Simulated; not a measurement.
# GeH2 (singlet): one geometry, many settings at angle H2–Ge1–H3 = 89.2°

What do other methods and options give for GeH2 (singlet) at this geometry, and how long do they take?

The runs use an electronic-structure code, Gaussian basis; the settings change from run to run.

20 further runs of the same task are left out: 2 for a mislabelled method, 13 that didn't finish, 5 set aside as unsound or not needed.

## (1) The system

The geometry derives from a PBE0/def2-TZVP stationary point (not a proven minimum). One angle is set to the value named; bond lengths are kept. No spin-orbit coupling is included. The filled d shell of Ge may be among the frozen orbitals whatever the setting's name suggests; the logs give the count.

3 atoms, charge 0, spin multiplicity 1.

Atoms are counted from 1 here; the program's logs count them from 0.

Bond lengths: Ge1–H2 1.594 Å, Ge1–H3 1.594 Å. Angles: H2–Ge1–H3 89.2°.

## (2) CASCI(6,7)/cc-pVDZ

File in.yaml:

```yaml
crystal:
  periodic: [false, false, false]
  atoms:
    - {symbol: Ge, position_ang: [0.000000, -0.030648, -0.000002]}
    - {symbol: H, position_ang: [0.000000, 1.104444, -1.119227]}
    - {symbol: H, position_ang: [0.000000, 1.104317, 1.119353]}
basis:
  gaussian: {orbitals: cc-pVDZ}
correlation: {active_space: {window: {electrons: 6, orbitals: 7}, fixed_orbitals: true}}
```

Started as:

```sh
$ dft run in.yaml --threads 1 --pin off --events-out ev --progress --plain --max-ram 2393MiB
```

The log of the run:

```text
Functional definition: HF
  name "HF"
  cite "Fock, Z. Phys. 61, 126 (1930) doi:10.1007/BF01340294"
  parent pbe
  exchange = exact_x
  correlation = 0
415 factors; integrals over basis functions are off by at most 1.1e-3 eV
mean field evaluation 1: about -56502.6250 eV, gradient 6.8e0 eV
mean field evaluation 2: about -56502.6264 eV, gradient 6.8e0 eV
mean field evaluation 4: about -56502.9005 eV, gradient 4.9e-1 eV
mean field evaluation 8: about -56502.9023 eV, gradient 8.1e-7 eV
mean field -56502.90233664 eV, -2076.4433618288 hartree, gradient 3.0e-6 eV, S^2 0.000000; 0 other end points of the search recorded, 0 dependent functions left out
reference -56502.90233664 eV, -2076.4433618288 hartree; 17, 17 occupied and 20, 20 virtual orbitals, 415 factors
state -56503.38657298 eV, -2076.4611571860 hartree
Total energy: -56503.38657298 eV, -2076.4611571860 hartree
```

Wall time 0.24 s (1 thread of Intel Xeon 6975P-C, shared host).

From the report: 321 determinants; active occupations 1.99, 1.99, 1.96, 0.03, 0.02, 0.01, 0.00.

## (3) BCCD on UHF/6-31G

Edit in.yaml of step 2 so:

```diff
@@ -7,3 +7,6 @@
 basis:
-  gaussian: {orbitals: cc-pVDZ}
-correlation: {active_space: {window: {electrons: 6, orbitals: 7}, fixed_orbitals: true}}
+  gaussian: {orbitals: 6-31G}
+magnetization: {spin_polarized: true, initial_magnetization: 0}
+correlation: {method: bccd, electrons: outside_noble_gas}
+scf: {lower_state_search: full}
+output: {forces: true}
```

Same command.

The log of the run:

```text
Functional definition: HF
  name "HF"
  cite "Fock, Z. Phys. 61, 126 (1930) doi:10.1007/BF01340294"
  parent pbe
  exchange = exact_x
  correlation = 0
315 factors; integrals over basis functions are off by at most 5.8e-4 eV
mean field evaluation 1: about -56494.0682 eV, gradient 4.2e0 eV
mean field evaluation 2: about -56494.0689 eV, gradient 4.1e0 eV
mean field evaluation 4: about -56494.2637 eV, gradient 7.2e-1 eV
mean field evaluation 8: about -56494.2661 eV, gradient 1.1e-6 eV
mean field evaluation 16: about -56494.2702 eV, gradient 1.0e-4 eV
mean field evaluation 32: about -56494.0682 eV, gradient 4.2e0 eV
mean field evaluation 64: about -56492.6241 eV, gradient 1.3e0 eV
mean field -56494.27019297 eV, -2076.1261364001 hartree, gradient 1.5e-6 eV, S^2 0.093767; 6 other end points of the search recorded, 0 dependent functions left out
determinant -56494.27019297 eV, -2076.1261364001 hartree, with singles and doubles -56496.00268353 eV, -2076.1898042538 hartree
determinant -56492.64719860 eV, -2076.0664924570 hartree, with singles and doubles -56494.49886602 eV, -2076.1345399797 hartree
14 core orbitals not correlated: weight in the atoms' cores, before any rotation towards them, 0.998 or more for the frozen orbitals, at most 0.001 for the correlated occupied ones
reference -56494.27019297 eV, -2076.1261364001 hartree; 3, 3 occupied and 16, 16 virtual orbitals, 315 factors
second order -1.19678624 eV of doubles, -0.00000000 eV of singles
cycle   1  -1.75046513 eV  change   -1.1e-1 eV  update   2.2e-2
cycle   2  -1.75500083 eV  change   -4.5e-3 eV  update   1.0e-2
cycle   3  -1.75855432 eV  change   -3.6e-3 eV  update   6.3e-3
cycle   4  -1.76091441 eV  change   -2.4e-3 eV  update   4.5e-3
cycle   5  -1.76040877 eV  change    5.1e-4 eV  update   2.5e-3
cycle   6  -1.75912539 eV  change    1.3e-3 eV  update   1.2e-3
cycle   7  -1.75890459 eV  change    2.2e-4 eV  update   5.4e-4
cycle   8  -1.75912739 eV  change   -2.2e-4 eV  update   2.3e-4
cycle   9  -1.75915851 eV  change   -3.1e-5 eV  update   7.2e-5
cycle  10  -1.75915753 eV  change    9.8e-7 eV  update   2.1e-5
cycle  11  -1.75915401 eV  change    3.5e-6 eV  update   6.7e-6
cycle  12  -1.75915237 eV  change    1.6e-6 eV  update   2.1e-6
cycle  13  -1.75915203 eV  change    3.4e-7 eV  update   7.3e-7
cycle  14  -1.75915198 eV  change    4.8e-8 eV  update   2.0e-7
cycle  15  -1.75915199 eV  change   -6.0e-9 eV  update   6.3e-8
the calculation of the forces begins
Total energy: -56496.02934496 eV, -2076.1907840433 hartree
Atom 0 at     0.000000    -0.030648    -0.000002 Å, force    -0.000000    -0.552195    -0.000031 eV/Å
Atom 1 at     0.000000     1.104444    -1.119227 Å, force     0.000000     0.276124    -0.457493 eV/Å
Atom 2 at     0.000000     1.104317     1.119353 Å, force     0.000000     0.276072     0.457524 eV/Å
Dipole moment:     0.000000     0.043936     0.000002 e Å
```

Wall time 0.93 s (1 thread of Intel Xeon 6975P-C, shared host).

From the report: ⟨S²⟩ of the determinant 0.094 (pure singlet: 0.00); correlation -1.7592 eV; largest double amplitude 0.09.

## (4) NEVPT4(SD)(4,7)/cc-pVDZ

File in.yaml:

```yaml
crystal:
  periodic: [false, false, false]
  atoms:
    - {symbol: Ge, position_ang: [0.000000, -0.030648, -0.000002]}
    - {symbol: H, position_ang: [0.000000, 1.104444, -1.119227]}
    - {symbol: H, position_ang: [0.000000, 1.104317, 1.119353]}
basis:
  gaussian: {orbitals: cc-pVDZ}
correlation: {method: fic_nevpt4_sd, electrons: outside_noble_gas, active_space: {window: {electrons: 4, orbitals: 7}}}
scf: {lower_state_search: light}
```

Launched as before.

The log of the run:

```text
Functional definition: HF
  name "HF"
  cite "Fock, Z. Phys. 61, 126 (1930) doi:10.1007/BF01340294"
  parent pbe
  exchange = exact_x
  correlation = 0
415 factors; integrals over basis functions are off by at most 1.1e-3 eV
mean field evaluation 1: about -56502.6250 eV, gradient 6.8e0 eV
mean field evaluation 2: about -56502.6264 eV, gradient 6.8e0 eV
mean field evaluation 4: about -56502.9005 eV, gradient 4.9e-1 eV
mean field evaluation 8: about -56502.9023 eV, gradient 8.1e-7 eV
mean field -56502.90233664 eV, -2076.4433618288 hartree, gradient 3.0e-6 eV, S^2 0.000000; 0 other end points of the search recorded, 0 dependent functions left out; unrestricted orbitals would lower it
reference -56502.90233664 eV, -2076.4433618288 hartree; 17, 17 occupied and 20, 20 virtual orbitals, 415 factors
state -56504.30811439 eV, -2076.4950232081 hartree
state -56504.30811439 eV, -2076.4950232081 hartree; corrected -56505.87926126 eV, -2076.5527617909 hartree
Total energy: -56505.87926126 eV, -2076.5527617909 hartree
```

It took 2 s on 1 thread of Intel Xeon 6975P-C, shared host.

From the report: 221 determinants; active occupations 1.97, 1.92, 0.06, 0.03, 0.01, 0.01, 0.01.

## (5) CCSD on UHF/x2c-TZVPPall

File in.yaml:

```yaml
crystal:
  periodic: [false, false, false]
  atoms:
    - {symbol: Ge, position_ang: [0.000000, -0.030648, -0.000002]}
    - {symbol: H, position_ang: [0.000000, 1.104444, -1.119227]}
    - {symbol: H, position_ang: [0.000000, 1.104317, 1.119353]}
basis:
  gaussian: {orbitals: x2c-TZVPPall, point_charges: [{charge: -0.50, position_ang: [3.142, 0.252, 0.360]}]}
magnetization: {spin_polarized: true, initial_magnetization: 0}
correlation: {method: ccsd, electrons: outside_noble_gas, diis_vectors: 2}
```

The command is unchanged.

The log of the run:

```text
Functional definition: HF
  name "HF"
  cite "Fock, Z. Phys. 61, 126 (1930) doi:10.1007/BF01340294"
  parent pbe
  exchange = exact_x
  correlation = 0
470 factors; integrals over basis functions are off by at most 1.1e-3 eV
mean field evaluation 1: about -57095.2474 eV, gradient 5.8e0 eV
mean field evaluation 2: about -57095.2467 eV, gradient 5.7e0 eV
mean field evaluation 4: about -57095.5861 eV, gradient 1.3e0 eV
mean field evaluation 8: about -57095.5929 eV, gradient 9.0e-4 eV
mean field evaluation 16: about -57095.5931 eV, gradient 4.9e-2 eV
mean field evaluation 32: about -57095.5929 eV, gradient 3.2e-4 eV
mean field evaluation 64: about -57093.5802 eV, gradient 3.5e-4 eV
mean field evaluation 96: about -57093.5802 eV, gradient 8.1e-4 eV
mean field -57095.59310284 eV, -2098.2243457464 hartree, gradient 4.3e-6 eV, S^2 0.022467; 5 other end points of the search recorded, 0 dependent functions left out
determinant -57095.59310284 eV, -2098.2243457464 hartree, with singles and doubles -57099.15515108 eV, -2098.3552486048 hartree
determinant -57093.58020972 eV, -2098.1503732886 hartree, with singles and doubles -57096.86910005 eV, -2098.2712377790 hartree
determinant -57095.59286555 eV, -2098.2243370261 hartree, with singles and doubles -57099.15995676 eV, -2098.3554252101 hartree
determinant -57095.59310284 eV, -2098.2243457464 hartree, with singles and doubles -57099.05852176 eV, -2098.3516975427 hartree
determinant -57095.59286555 eV, -2098.2243370261 hartree, with singles and doubles -57099.05916555 eV, -2098.3517212016 hartree
14 core orbitals not correlated: weight in the atoms' cores, before any rotation towards them, 1.000 or more for the frozen orbitals, at most 0.000 for the correlated occupied ones
reference -57095.59286555 eV, -2098.2243370261 hartree; 3, 3 occupied and 59, 59 virtual orbitals, 470 factors
second order -2.80124589 eV of doubles, -0.00000000 eV of singles
cycle   1  -3.46629873 eV  change    1.3e-6 eV  update   2.3e-6
Total energy: -57099.05916428 eV, -2098.3517211548 hartree
Relativity: scalar
```

It took 3.9 s on 1 thread of Intel Xeon 6975P-C, shared host.

From the report: ⟨S²⟩ of the determinant 0.000 (pure singlet: 0.00); correlation -3.4663 eV; T1 0.013; largest double amplitude 0.08.

## (6) FCI/6-31G

File in.yaml:

```yaml
crystal:
  periodic: [false, false, false]
  atoms:
    - {symbol: Ge, position_ang: [0.000000, -0.030648, -0.000002]}
    - {symbol: H, position_ang: [0.000000, 1.104444, -1.119227]}
    - {symbol: H, position_ang: [0.000000, 1.104317, 1.119353]}
basis:
  gaussian: {orbitals: 6-31G, fitting: {mean_field: def2-universal-jkfit}}
correlation: {method: fci, electrons: outside_noble_gas}
accuracy: high
```

Launched as before.

The log of the run:

```text
Functional definition: HF
  name "HF"
  cite "Fock, Z. Phys. 61, 126 (1930) doi:10.1007/BF01340294"
  parent pbe
  exchange = exact_x
  correlation = 0
302 factors; integrals over basis functions are off by at most 9.8e-2 eV
mean field evaluation 1: about -56494.0677 eV, gradient 5.9e0 eV
mean field evaluation 2: about -56494.2462 eV, gradient 2.0e0 eV
mean field evaluation 4: about -56494.2643 eV, gradient 1.4e-1 eV
mean field -56494.26458044 eV, -2076.1259301431 hartree, gradient 1.1e-8 eV, S^2 0.000000; 0 other end points of the search recorded, 0 dependent functions left out; unrestricted orbitals would lower it
mean field evaluation 8: about -56494.2163 eV, gradient 5.4e0 eV
14 core orbitals not correlated: weight in the atoms' cores, before any rotation towards them, 0.998 or more for the frozen orbitals, at most 0.001 for the correlated occupied ones
reference -56494.26458044 eV, -2076.1259301431 hartree; 3, 3 occupied and 16, 16 virtual orbitals, 302 factors
state -56496.05094393 eV, -2076.1915777908 hartree
Total energy: -56496.05094393 eV, -2076.1915777908 hartree
```

Wall time 0.81 s (1 thread of Intel Xeon 6975P-C, shared host).

From the report: 238,545 determinants, symmetry A1.

(Continued in part 2 of 2.)
